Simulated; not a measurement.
# Ba2MgH6: candidate structures, part 2 of 4

Aim: relax 2 candidate structures of Ba2MgH6 by the same steps and rank them by energy.

DFT PBE, scalar-relativistic, plane waves, PAW. Earlier steps stand in the parts before.

## Step 4: Changing settings: xc_grid 3, dispersion d3bj

Input file input.yaml:

```yaml
crystal:
  lattice:
    - [5.7178188869, 0.0, 0.0]
    - [-2.8589094435, 4.9517764103, 0.0]
    - [0.0, 0.0, 4.53831009]
  atoms:
    - { symbol: Ba, position: [0.66666667, 0.33333333, 0.26703826] }
    - { symbol: Ba, position: [0.33333333, 0.66666667, 0.73296174] }
    - { symbol: Mg, position: [0.0, 0.0, 0.0] }
    - { symbol: H, position: [0.8296344, 0.6592688, 0.77532671] }
    - { symbol: H, position: [0.8296344, 0.1703656, 0.77532671] }
    - { symbol: H, position: [0.3407312, 0.1703656, 0.77532671] }
    - { symbol: H, position: [0.1703656, 0.3407312, 0.22467329] }
    - { symbol: H, position: [0.1703656, 0.8296344, 0.22467329] }
    - { symbol: H, position: [0.6592688, 0.8296344, 0.22467329] }
basis:
  ecutwfc: 420
  xc_grid: 3
kpoints:
  mp_grid: { grid: [6, 6, 6] }
hamiltonian:
  xc: pbe
  dispersion: d3bj
scf:
  occupations: { method: gaussian, width: 0.02 }
output:
  forces: true
  eigenvalues: true
  stress: true
relax:
  adjacent_minimum: "off"
  f_tol: 0.01
  max_steps: 80
  cell: { stress_tol: 0.05 }
```

Started as:

```bash
$ dft run input.yaml --threads 1 --pin off --max-ram 2560MiB --backend cpu --events-out ev --progress --plain --runs-dir out
```

Log:

```text
Warning: RAYON_NUM_THREADS=1 ignored (pool sized by the plan → 1); use --threads N
[... 10 set-up lines as earlier in the session ...]
Crystal: 9 atoms, lattice volume = 128.495 Å³
Basis set: ecut = 420 eV, 2559 PW (Γ), exchange–correlation on 120×120×96 points (27 copies of the dense FFT grid, shifted against one another)
Bands: 27, of which v1, the nominal top of the filled ones, is band 18 counted from 1 (17 counted from 0)
[... 2 set-up lines as earlier in the session ...]
k-points: 34 of 216
[... 10 set-up lines as earlier in the session ...]
SCF iter   1: F=—  HF=-13923.509490 eV  |F-HF|=—  |Δ(HF+E_count)|=         —  Δρ=1.09e-3  dr2=1.38e-3  ethr=1.77e-3  ⟨swp⟩=8.7  Hψ=5518  notcnv=0  defer=4
preconditioner: auto → Resta (q_TF=auto, 2.207 Å⁻¹)  ε∞=2.8  [insulator: Δε(μ)=2.931 eV  Ē_g=11.867 eV  σ=0.020 eV  W_gap=1.00  n_scr=26 (ndim 8)  ℏωp=16.0 eV  f_vac=0.000  D(μ)=0.00/eV (n_scr^D=0)  ε∞_Penn≈2.8]
SCF iter   2: F=—  HF=-13923.510244 eV  |F-HF|=—  |Δ(HF+E_count)|=   7.55e-4  Δρ=6.28e-4  dr2=6.09e-4  ethr=3.84e-6  ⟨swp⟩=2.0  Hψ=1958  notcnv=0  defer=98
SCF iter   3: F=—  HF=-13923.510599 eV  |F-HF|=—  |Δ(HF+E_count)|=   3.54e-4  Δρ=1.91e-4  dr2=4.56e-5  ethr=1.69e-6  ⟨swp⟩=2.5  Hψ=1200  notcnv=0  defer=98
SCF iter   4: F=—  HF=-13923.510630 eV  |F-HF|=—  |Δ(HF+E_count)|=   3.16e-5  Δρ=8.05e-5  dr2=1.39e-5  ethr=1.27e-7  ⟨swp⟩=2.2  Hψ=1388  notcnv=0  defer=98
SCF iter   5: F=—  HF=-13923.510629 eV  |F-HF|=—  |Δ(HF+E_count)|=   1.40e-6  Δρ=1.66e-5  dr2=5.64e-7  ethr=3.86e-8  ⟨swp⟩=2.1  Hψ=1153  notcnv=0  defer=98
SCF iter   6: F=-13923.510629 eV  HF=-13923.510629 eV  |F-HF|=1.88e-8  |Δ(HF+E_count)|=   5.64e-8  Δρ=4.44e-6  dr2=5.44e-8  ethr=2.78e-10  ⟨swp⟩=10.9  Hψ=5240  notcnv=0
SCF 1 converged in 6 iterations: F = -13923.510629 eV  dr2 = 5.44e-8
relax step   1: F+E_penalty+E_count = -13923.51062861 eV  Δ(F+E_penalty+E_count) = +0.000e0 eV  max|allowed force component| = 6.597e-2 eV/Å  Δτ_max = 0.0000 Å  P = -1.820 GPa  Ω = 128.495 Å³  (6 SCF iters, dr2 threshold 1.00e-7 eV, accepted)
Crystal: 9 atoms, lattice volume = 114.956 Å³
Basis set: ecut = 420 eV, 2253 PW (Γ), exchange–correlation on 120×120×96 points (27 copies of the dense FFT grid, shifted against one another)
[... 2 set-up lines as earlier in the session ...]
iter 1 solved again at ethr=4.62e-4 eV; its pass at ethr=3.10e-3 eV (dr2=1.66e-1 eV) is discarded
SCF iter   1: F=—  HF=-13923.489805 eV  |F-HF|=—  |Δ(HF+E_count)|=         —  Δρ=9.96e-3  dr2=1.67e-1  ethr=4.62e-4  ⟨swp⟩=1.8  Hψ=5868  notcnv=0
preconditioner: auto → Resta (q_TF=auto, 2.248 Å⁻¹)  ε∞=3.0  [insulator: Δε(μ)=2.947 eV  Ē_g=12.082 eV  σ=0.020 eV  W_gap=1.00  n_scr=20 (ndim 8)  ℏωp=17.0 eV  f_vac=0.000  D(μ)=0.00/eV (n_scr^D=0)  ε∞_Penn≈3.0]
SCF iter   2: F=—  HF=-13923.444661 eV  |F-HF|=—  |Δ(HF+E_count)|=   4.51e-2  Δρ=4.50e-3  dr2=3.70e-2  ethr=4.62e-4  ⟨swp⟩=2.1  Hψ=1292  notcnv=0
SCF iter   3: F=—  HF=-13923.433329 eV  |F-HF|=—  |Δ(HF+E_count)|=   1.13e-2  Δρ=5.16e-4  dr2=2.63e-4  ethr=1.03e-4  ⟨swp⟩=2.8  Hψ=1526  notcnv=0
SCF iter   4: F=—  HF=-13923.433429 eV  |F-HF|=—  |Δ(HF+E_count)|=   9.96e-5  Δρ=1.71e-4  dr2=3.52e-5  ethr=7.31e-7  ⟨swp⟩=2.1  Hψ=1449  notcnv=0
SCF iter   5: F=—  HF=-13923.433460 eV  |F-HF|=—  |Δ(HF+E_count)|=   3.13e-5  Δρ=2.94e-5  dr2=1.54e-6  ethr=9.77e-8  ⟨swp⟩=2.0  Hψ=1530  notcnv=0
SCF iter   6: F=-13923.433461 eV  HF=-13923.433461 eV  |F-HF|=3.70e-8  |Δ(HF+E_count)|=   1.26e-6  Δρ=6.68e-6  dr2=7.64e-8  ethr=2.50e-9  ⟨swp⟩=7.2  Hψ=4549  notcnv=0
SCF 2 converged in 6 iterations: F = -13923.433461 eV  dr2 = 7.64e-8
relax step   2: F+E_penalty+E_count = -13923.43346138 eV  Δ(F+E_penalty+E_count) = +7.717e-2 eV  max|allowed force component| = 4.182e-1 eV/Å  Δτ_max = 0.0828 Å  P = +2.791 GPa  Ω = 114.956 Å³  energy of the carried Pulay correction = +7.698e-3 eV  (6 SCF iters, dr2 threshold 9.00e-7 eV, rejected (line search))
Crystal: 9 atoms, lattice volume = 122.912 Å³
Basis set: ecut = 420 eV, 2379 PW (Γ), exchange–correlation on 120×120×96 points (27 copies of the dense FFT grid, shifted against one another)
iter 1 solved again at ethr=2.00e-4 eV; its pass at ethr=3.10e-3 eV (dr2=7.21e-2 eV) is discarded
SCF iter   1: F=—  HF=-13923.574857 eV  |F-HF|=—  |Δ(HF+E_count)|=         —  Δρ=6.41e-3  dr2=7.24e-2  ethr=2.00e-4  ⟨swp⟩=2.2  Hψ=6631  notcnv=0
preconditioner: auto → Resta (q_TF=auto, 2.223 Å⁻¹)  ε∞=2.9  [insulator: Δε(μ)=2.911 eV  Ē_g=11.954 eV  σ=0.020 eV  W_gap=1.00  n_scr=20 (ndim 8)  ℏωp=16.4 eV  f_vac=0.000  D(μ)=0.00/eV (n_scr^D=0)  ε∞_Penn≈2.9]
SCF iter   2: F=—  HF=-13923.556677 eV  |F-HF|=—  |Δ(HF+E_count)|=   1.82e-2  Δρ=3.01e-3  dr2=1.59e-2  ethr=2.00e-4  ⟨swp⟩=2.0  Hψ=1322  notcnv=0
SCF iter   3: F=—  HF=-13923.552660 eV  |F-HF|=—  |Δ(HF+E_count)|=   4.02e-3  Δρ=3.47e-4  dr2=1.14e-4  ethr=4.43e-5  ⟨swp⟩=2.8  Hψ=1565  notcnv=0
SCF iter   4: F=—  HF=-13923.552763 eV  |F-HF|=—  |Δ(HF+E_count)|=   1.03e-4  Δρ=8.20e-5  dr2=8.95e-6  ethr=3.18e-7  ⟨swp⟩=2.1  Hψ=1513  notcnv=0
SCF iter   5: F=—  HF=-13923.552773 eV  |F-HF|=—  |Δ(HF+E_count)|=   9.86e-6  Δρ=1.79e-5  dr2=5.29e-7  ethr=2.49e-8  ⟨swp⟩=2.0  Hψ=1530  notcnv=0
SCF iter   6: F=—  HF=-13923.552773 eV  |F-HF|=—  |Δ(HF+E_count)|=   5.77e-7  Δρ=4.22e-6  dr2=3.37e-8  ethr=1.47e-9  ⟨swp⟩=2.0  Hψ=1531  notcnv=0
SCF iter   7: F=—  HF=-13923.552773 eV  |F-HF|=—  |Δ(HF+E_count)|=   1.53e-8  Δρ=7.34e-7  dr2=5.47e-10  ethr=9.37e-11  ⟨swp⟩=2.1  Hψ=1526  notcnv=0
SCF iter   8: F=-13923.552773 eV  HF=-13923.552773 eV  |F-HF|=1.46e-11  |Δ(HF+E_count)|=  4.78e-10  Δρ=1.22e-7  dr2=2.23e-11  ethr=1.00e-12  ⟨swp⟩=6.0  Hψ=3628  notcnv=0
SCF 3 converged in 8 iterations: F = -13923.552773 eV  dr2 = 2.23e-11
relax step   3: F+E_penalty+E_count = -13923.55277312 eV  Δ(F+E_penalty+E_count) = -4.214e-2 eV  max|allowed force component| = 3.525e-2 eV/Å  Δτ_max = 0.0296 Å  P = -0.248 GPa  Ω = 122.912 Å³  energy of the carried Pulay correction = +3.073e-3 eV  (8 SCF iters, accepted)
Crystal: 9 atoms, lattice volume = 122.245 Å³
iter 1 solved again at ethr=4.14e-6 eV; its pass at ethr=3.10e-3 eV (dr2=1.49e-3 eV) is discarded
SCF iter   1: F=—  HF=-13923.555887 eV  |F-HF|=—  |Δ(HF+E_count)|=         —  Δρ=1.02e-3  dr2=1.36e-3  ethr=4.14e-6  ⟨swp⟩=2.9  Hψ=5531  notcnv=0
preconditioner: auto → Resta (q_TF=auto, 2.225 Å⁻¹)  ε∞=2.9  [insulator: Δε(μ)=2.962 eV  Ē_g=11.967 eV  σ=0.020 eV  W_gap=1.00  n_scr=20 (ndim 8)  ℏωp=16.5 eV  f_vac=0.000  D(μ)=0.00/eV (n_scr^D=0)  ε∞_Penn≈2.9]
SCF iter   2: F=—  HF=-13923.555590 eV  |F-HF|=—  |Δ(HF+E_count)|=   2.97e-4  Δρ=4.85e-4  dr2=2.73e-4  ethr=3.78e-6  ⟨swp⟩=1.7  Hψ=1003  notcnv=0
SCF iter   3: F=—  HF=-13923.555537 eV  |F-HF|=—  |Δ(HF+E_count)|=   5.31e-5  Δρ=4.52e-5  dr2=1.92e-6  ethr=7.58e-7  ⟨swp⟩=2.0  Hψ=1122  notcnv=0
SCF iter   4: F=—  HF=-13923.555536 eV  |F-HF|=—  |Δ(HF+E_count)|=   4.87e-7  Δρ=8.12e-6  dr2=8.50e-8  ethr=4.26e-10  ⟨swp⟩=8.6  Hψ=5288  notcnv=0
SCF iter   5: F=-13923.555536 eV  HF=-13923.555536 eV  |F-HF|=4.78e-9  |Δ(HF+E_count)|=   7.62e-8  Δρ=1.67e-6  dr2=4.81e-9  ethr=2.36e-10  ⟨swp⟩=3.1  Hψ=2939  notcnv=0
SCF 4 converged in 5 iterations: F = -13923.555536 eV  dr2 = 4.81e-9
relax step   4: F+E_penalty+E_count = -13923.55553650 eV  Δ(F+E_penalty+E_count) = -2.763e-3 eV  max|allowed force component| = 1.940e-2 eV/Å  Δτ_max = 0.0126 Å  P = +0.022 GPa  Ω = 122.245 Å³  energy of the carried Pulay correction = +3.450e-3 eV  (5 SCF iters, dr2 threshold 1.54e-7 eV, accepted)
Crystal: 9 atoms, lattice volume = 122.280 Å³
iter 1 solved again at ethr=1.03e-6 eV; its pass at ethr=3.10e-3 eV (dr2=3.72e-4 eV) is discarded
SCF iter   1: F=—  HF=-13923.555914 eV  |F-HF|=—  |Δ(HF+E_count)|=         —  Δρ=5.21e-4  dr2=3.40e-4  ethr=1.03e-6  ⟨swp⟩=2.2  Hψ=5037  notcnv=0
preconditioner: auto → Resta (q_TF=auto, 2.225 Å⁻¹)  ε∞=2.9  [insulator: Δε(μ)=2.947 eV  Ē_g=11.965 eV  σ=0.020 eV  W_gap=1.00  n_scr=20 (ndim 8)  ℏωp=16.5 eV  f_vac=0.000  D(μ)=0.00/eV (n_scr^D=0)  ε∞_Penn≈2.9]
SCF iter   2: F=—  HF=-13923.555847 eV  |F-HF|=—  |Δ(HF+E_count)|=   6.71e-5  Δρ=2.66e-4  dr2=8.17e-5  ethr=9.45e-7  ⟨swp⟩=1.0  Hψ=919  notcnv=0
SCF iter   3: F=—  HF=-13923.555829 eV  |F-HF|=—  |Δ(HF+E_count)|=   1.79e-5  Δρ=1.67e-5  dr2=4.58e-7  ethr=2.27e-7  ⟨swp⟩=2.0  Hψ=1120  notcnv=0
SCF iter   4: F=—  HF=-13923.555826 eV  |F-HF|=—  |Δ(HF+E_count)|=   2.42e-6  Δρ=4.16e-6  dr2=1.99e-8  ethr=6.54e-11  ⟨swp⟩=8.3  Hψ=5184  notcnv=0
SCF iter   5: F=-13923.555826 eV  HF=-13923.555826 eV  |F-HF|=4.69e-10  |Δ(HF+E_count)|=   1.85e-9  Δρ=9.09e-7  dr2=1.02e-9  ethr=5.54e-11  ⟨swp⟩=2.9  Hψ=3334  notcnv=0
SCF 5 converged in 5 iterations: F = -13923.555826 eV  dr2 = 1.02e-9
relax step   5: F+E_penalty+E_count = -13923.55582643 eV  Δ(F+E_penalty+E_count) = -2.899e-4 eV  max|allowed force component| = 1.137e-2 eV/Å  Δτ_max = 0.0070 Å  P = -0.023 GPa  Ω = 122.280 Å³  energy of the carried Pulay correction = +3.430e-3 eV  (5 SCF iters, dr2 threshold 2.35e-8 eV, accepted)
Crystal: 9 atoms, lattice volume = 122.219 Å³
iter 1 solved again at ethr=2.69e-8 eV; its pass at ethr=3.10e-3 eV (dr2=9.67e-6 eV) is discarded
SCF iter   1: F=—  HF=-13923.555911 eV  |F-HF|=—  |Δ(HF+E_count)|=         —  Δρ=9.33e-5  dr2=1.00e-5  ethr=2.69e-8  ⟨swp⟩=2.7  Hψ=5388  notcnv=0
preconditioner: auto → Resta (q_TF=auto, 2.225 Å⁻¹)  ε∞=2.9  [insulator: Δε(μ)=2.952 eV  Ē_g=11.966 eV  σ=0.020 eV  W_gap=1.00  n_scr=20 (ndim 8)  ℏωp=16.5 eV  f_vac=0.000  D(μ)=0.00/eV (n_scr^D=0)  ε∞_Penn≈2.9]
SCF iter   2: F=—  HF=-13923.555910 eV  |F-HF|=—  |Δ(HF+E_count)|=   6.16e-7  Δρ=4.61e-5  dr2=2.10e-6  ethr=2.69e-8  ⟨swp⟩=1.6  Hψ=1028  notcnv=0
SCF iter   3: F=—  HF=-13923.555909 eV  |F-HF|=—  |Δ(HF+E_count)|=   1.67e-6  Δρ=5.81e-6  dr2=3.47e-8  ethr=5.85e-9  ⟨swp⟩=2.0  Hψ=1111  notcnv=0
SCF iter   4: F=-13923.555909 eV  HF=-13923.555909 eV  |F-HF|=4.24e-10  |Δ(HF+E_count)|=   1.26e-9  Δρ=6.51e-7  dr2=6.59e-10  ethr=2.24e-11  ⟨swp⟩=6.2  Hψ=3657  notcnv=0
SCF 6 converged in 4 iterations: F = -13923.555909 eV  dr2 = 6.59e-10
relax step   6: F+E_penalty+E_count = -13923.55590853 eV  Δ(F+E_penalty+E_count) = -8.210e-5 eV  max|allowed force component| = 2.407e-3 eV/Å  Δτ_max = 0.0020 Å  P = +0.002 GPa  Ω = 122.219 Å³  energy of the carried Pulay correction = +3.465e-3 eV  (4 SCF iters, dr2 threshold 8.08e-9 eV, accepted)
Basis set: ecut = 420 eV, 2379 PW (Γ), exchange–correlation on 120×120×90 points (27 copies of the dense FFT grid, shifted against one another)
[... 1 set-up line as earlier in the session ...]
iter 1 solved again at ethr=5.51e-7 eV; its pass at ethr=3.10e-3 eV (dr2=1.98e-4 eV) is discarded
SCF iter   1: F=—  HF=-13923.552810 eV  |F-HF|=—  |Δ(HF+E_count)|=         —  Δρ=1.09e-4  dr2=1.51e-6  ethr=5.51e-7  ⟨swp⟩=3.0  Hψ=8157  notcnv=0
preconditioner: auto → Resta (q_TF=auto, 2.225 Å⁻¹)  ε∞=2.9  [insulator: Δε(μ)=2.951 eV  Ē_g=11.966 eV  σ=0.020 eV  W_gap=1.00  n_scr=20 (ndim 8)  ℏωp=16.5 eV  f_vac=0.000  D(μ)=0.00/eV (n_scr^D=0)  ε∞_Penn≈2.9]
SCF iter   2: F=—  HF=-13923.552820 eV  |F-HF|=—  |Δ(HF+E_count)|=   9.43e-6  Δρ=5.63e-5  dr2=3.68e-7  ethr=4.19e-9  ⟨swp⟩=2.0  Hψ=1531  notcnv=0
SCF iter   3: F=—  HF=-13923.552824 eV  |F-HF|=—  |Δ(HF+E_count)|=   3.78e-6  Δρ=2.45e-6  dr2=9.64e-10  ethr=1.02e-9  ⟨swp⟩=2.0  Hψ=1122  notcnv=0
SCF iter   4: F=-13923.552824 eV  HF=-13923.552824 eV  |F-HF|=4.73e-11  |Δ(HF+E_count)|=   9.79e-9  Δρ=1.81e-7  dr2=2.43e-11  ethr=1.00e-12  ⟨swp⟩=7.6  Hψ=3978  notcnv=0
SCF 7 converged in 4 iterations: F = -13923.552824 eV  dr2 = 2.43e-11
relax step   7: F+E_penalty+E_count = -13923.55282364 eV  Δ(F+E_penalty+E_count) = +3.085e-3 eV  max|allowed force component| = 2.352e-3 eV/Å  Δτ_max = 0.0000 Å  P = -0.019 GPa  Ω = 122.219 Å³  stress off target by 2.21e-2 GPa  SCF on the basis re-selected at this cell (its energy is not comparable with the rows above)  (4 SCF iters)
basis re-selected at this cell: Δ(F+E_penalty+E_count) = +3.085e-3 eV, ΔP = -0.020 GPa vs the last step (what re-selecting the basis moved, of the pressure what is left beyond the Pulay correction that the steps carried, after the strain that the cell walked since its last selection, with what the two solves' SCF thresholds leave and, on support functions, any second-order correction that the steps lacked; it is no measure of the basis error at this ecutwfc). The dense FFT grid was sized anew with the basis: this SCF ran on 40×40×30 points, the steps before it on 40×40×32, so part of this shift can come from that change (see relax.cell in the input reference). This SCF's stress stands 2.21e-2 GPa from its target on what of the cell is left free (relax.cell.stress_tol is 5.00e-2 GPa) and its largest allowed force component is 2.35e-3 eV/Å (relax.f_tol is 1.00e-2 eV/Å): within both
SCF converged after 4 iterations
Free energy (F): -13923.552824 eV
Harris-Foulkes:  -13923.552824 eV  (|F-HF|=4.73e-11)
Internal energy: -13923.552824 eV  (E = F + TS)
E sigma→0 (E₀):  -13923.552824 eV
Fermi energy:    7.234552 eV
--- Per-component energies (eV) ---
  E_band       = -447.724444
  E_kinetic    = 497.292301
  E_local      = -2318.722982  (includes V_loc(G=0)·N_el)
  E_nonlocal   = 217.330070
  E_hartree    = 820.734795
  E_xc         = -422.462457
  E_vxc        = -382.865534  (∫ρ·V_xc dr)
  E_paw        = -10746.490707  (= ΣΔE_a)
  E_vpaw       = -102.220484  (= ΣTr[D̂ρ^β])
  E_aug_tail   = -0.007285  (compensation charges beyond the density's cutoff)
  E_ewald      = -1969.865093
  E_disp       = -1.361465  (pairwise vdW)
  E_smearing   = -0.000000  (= −TS)
  E_closure    = 0.000000  (closes the sum)
  Σ components = -13923.552824   (vs F -13923.552824, Δ=0.00e0)
--- Forces (eV/Å), atoms counted from 1 ---
  atom   1  Ba    -0.00000000    -0.00000000     0.00235151
  atom   2  Ba     0.00000000     0.00000000    -0.00235151
  atom   3  Mg     0.00000000    -0.00000000     0.00000000
  atom   4  H     -0.00000000     0.00025873    -0.00056487
  atom   5  H      0.00022407    -0.00012936    -0.00056487
  atom   6  H     -0.00022407    -0.00012936    -0.00056487
  atom   7  H      0.00000000    -0.00025873     0.00056487
  atom   8  H     -0.00022407     0.00012936     0.00056487
  atom   9  H      0.00022407     0.00012936     0.00056487
  max |Σ_I F_I| component: 8.13e-20 eV/Å
--- Stress (GPa, compression-positive) ---
       -0.022062      -0.000000       0.000000
       -0.000000      -0.022062       0.000000
        0.000000       0.000000      -0.012092
  P = ⅓ Tr σ = -0.0187 GPa (-0.187 kbar)
--- Band table (eV; the first three rows and the last of 34) ---
  k-point 0: bands = ["-67.9540", "-34.7174", "-34.7041", "-34.7041", "-20.4704", "-20.2672", "-5.9988", "-5.9988", "-5.7487", "-5.4248", "-5.4248", "-5.2145", "0.7063", "3.4120", "3.6583", "3.6583", "5.7017", "5.7017", "8.7101", "9.8761", "9.8761", "11.3582", "11.3582", "11.5589", "11.7025", "12.2154", "12.2154"]
  k-point 1: bands = ["-67.9540", "-34.7174", "-34.7041", "-34.7041", "-20.4535", "-20.2758", "-5.9512", "-5.9512", "-5.8156", "-5.4468", "-5.4468", "-5.3680", "1.0098", "3.5310", "3.6153", "3.6153", "5.3104", "5.3104", "9.1182", "10.0930", "10.0930", "10.3151", "11.9584", "11.9584", "12.4047", "12.4047", "13.2767"]
  k-point 2: bands = ["-67.9540", "-34.7175", "-34.7041", "-34.7041", "-20.4111", "-20.3018", "-5.9208", "-5.8298", "-5.8298", "-5.6720", "-5.5167", "-5.5167", "1.7245", "3.5246", "3.5948", "3.5948", "4.5973", "4.5973", "10.1123", "10.2395", "10.6919", "10.6919", "12.4234", "12.4234", "12.8785", "12.8785", "13.5807"]
  k-point 33: bands = ["-67.9540", "-34.7176", "-34.7041", "-34.7041", "-20.3494", "-20.3494", "-6.2619", "-6.2619", "-5.8176", "-5.6781", "-5.2890", "-5.2890", "2.5405", "3.8790", "3.8836", "3.8836", "4.7957", "4.7957", "9.4605", "9.5283", "10.4698", "10.4698", "10.8134", "10.8134", "12.5611", "12.5611", "13.4288"]
--- Relaxed structure (6 steps of the walk, 5 accepted, 1 SCFs on fresh bases) ---
  F+E_penalty+E_count = -13923.55282364 eV   max|allowed force component| = 2.352e-3 eV/Å   (the final SCF, on the basis selected at the relaxed cell)
  cell:  # Å, volume = 122.2186 Å³
    - [5.626622276236457, 2.8407033673870682e-11, 1.2002499796857816e-33]
    - [-2.8133111381428297, 4.872797828705991, -9.938549039775444e-34]
    - [9.52654622519978e-34, -3.608540236818098e-34, 4.4577043237287475]
  atoms:
    - { symbol: Ba, position: [0.6666666666666666, 0.33333333333333337, 0.2675541226539276] }
    - { symbol: Ba, position: [0.3333333333333333, 0.6666666666666666, 0.7324458773460726] }
    - { symbol: Mg, position: [-1.4986677411708272e-21, 1.2164009243698613e-21, -5.308888359981807e-21] }
    - { symbol: H, position: [0.8277211838230696, 0.6554423676461392, 0.7724789991048595] }
    - { symbol: H, position: [0.8277211838230695, 0.1722788161769303, 0.7724789991048595] }
    - { symbol: H, position: [0.3445576323538606, 0.17227881617693033, 0.7724789991048595] }
    - { symbol: H, position: [0.17227881617693033, 0.34455763235386067, 0.22752100089514044] }
    - { symbol: H, position: [0.17227881617693036, 0.8277211838230695, 0.22752100089514044] }
    - { symbol: H, position: [0.6554423676461394, 0.8277211838230697, 0.22752100089514044] }
```

Run time: 65 s. Hardware: 1 thread of Intel Xeon at 2.70GHz, shared host; peak memory 0.5 GiB.

```csv
run,ending,energy change,pressure (GPa),gap (eV),force (eV/Å),cycles,time
step 3,converged,0,0.0,2.92,0.00,-,44 s
variant,converged,-148.2 meV/atom (offset of the dispersion model),0.0,2.95,0.00,-,65 s
```

Changing the numerical grids and dispersion term moves the energy by -148.2 meV/atom, and the gap on the mesh goes from 2.92 to 2.95 eV and the final volume goes from 127.51 to 122.22 Å³. Cost: 65 s against 44 s.

## Step 5: Candidate B: Rb2CrF6 type (Fm-3m, No. 225)

Symmetry: Fm-3m, No. 225, cubic system. Conventional cell: a = 8.029 Å, b = 8.029 Å, c = 8.029 Å, α = 90.00°, β = 90.00°, γ = 90.00°. Ba (site symmetry -43m) has 12 H at 2.86 Å as nearest neighbours. Around Mg (site symmetry m-3m) lie 6 H at 1.62 Å. H (site symmetry 4mm) has 1 Mg at 1.62 Å as nearest neighbours.

```xyz
9
Lattice="0.0000 4.0145 4.0145 4.0145 0.0000 4.0145 4.0145 4.0145 0.0000" Properties=species:S:1:pos:R:3 pbc="T T T"
Ba    2.0073    2.0073    2.0073
Ba    6.0218    6.0218    6.0218
Mg    0.0000    0.0000    0.0000
H     1.6219    4.0145    4.0145
H     4.0145    1.6219    4.0145
H     6.4072    4.0145    4.0145
H     4.0145    6.4072    4.0145
H     4.0145    4.0145    1.6219
H     4.0145    4.0145    6.4072
```

## Step 6: A first look at the start (candidate B)

Input file input.yaml:

```yaml
crystal:
  lattice:
    - [0.0, 4.014542228, 4.014542228]
    - [4.014542228, 0.0, 4.014542228]
    - [4.014542228, 4.014542228, 0.0]
  atoms:
    - { symbol: Ba, position: [0.25, 0.25, 0.25] }
    - { symbol: Ba, position: [0.75, 0.75, 0.75] }
    - { symbol: Mg, position: [0.0, 0.0, 0.0] }
    - { symbol: H, position: [0.798, 0.202, 0.202] }
    - { symbol: H, position: [0.202, 0.798, 0.202] }
    - { symbol: H, position: [0.202, 0.798, 0.798] }
    - { symbol: H, position: [0.798, 0.202, 0.798] }
    - { symbol: H, position: [0.202, 0.202, 0.798] }
    - { symbol: H, position: [0.798, 0.798, 0.202] }
basis:
  ecutwfc: 420
kpoints:
  mp_grid: { grid: [4, 4, 4] }
hamiltonian:
  xc: pbe
scf:
  occupations: { method: gaussian, width: 0.1 }
  lower_state_search: "off"
output:
  forces: true
  stress: true
  eigenvalues: true
```

Started as:

```bash
$ dft run input.yaml --threads 1 --pin off --max-ram 2560MiB --backend cpu --events-out ev --progress --plain --runs-dir out
```

Log (excerpt; [...] marks lines left out):

```text
[...]
SCF converged after 6 iterations
Free energy (F): -13919.920587 eV
[...]
E sigma→0 (E₀):  -13919.920587 eV
Fermi energy:    6.546230 eV
[...]
--- Forces (eV/Å), atoms counted from 1 ---
  atom   1  Ba     0.00000000     0.00000000     0.00000000
  atom   2  Ba    -0.00000000     0.00000000     0.00000000
  atom   3  Mg     0.00000000     0.00000000    -0.00000000
[...]
  atom   6  H     -2.65995557    -0.00000000     0.00000000
  atom   7  H      0.00000000    -2.65995557    -0.00000000
  atom   8  H      0.00000000     0.00000000     2.65995557
[...]
--- Stress (GPa, compression-positive) ---
        7.962315      -0.000000       0.000000
       -0.000000       7.962315       0.000000
       -0.000000       0.000000       7.962315
  P = ⅓ Tr σ = 7.9623 GPa (79.623 kbar)
--- Band table (eV; the first three rows and the last of 8) ---
[... band rows left out ...]
[...]
```

Wall time 3.3 s (1 thread of Intel Xeon at 2.70GHz, shared host); peak memory 0.39 GiB.

The probe gives pressure 8.0 GPa, largest force 2.66 eV/Å, gap on this mesh 2.29 eV. Stress or forces are large, so a loose relaxation on a coarse mesh comes first.

(Continued in part 3 of 4.)
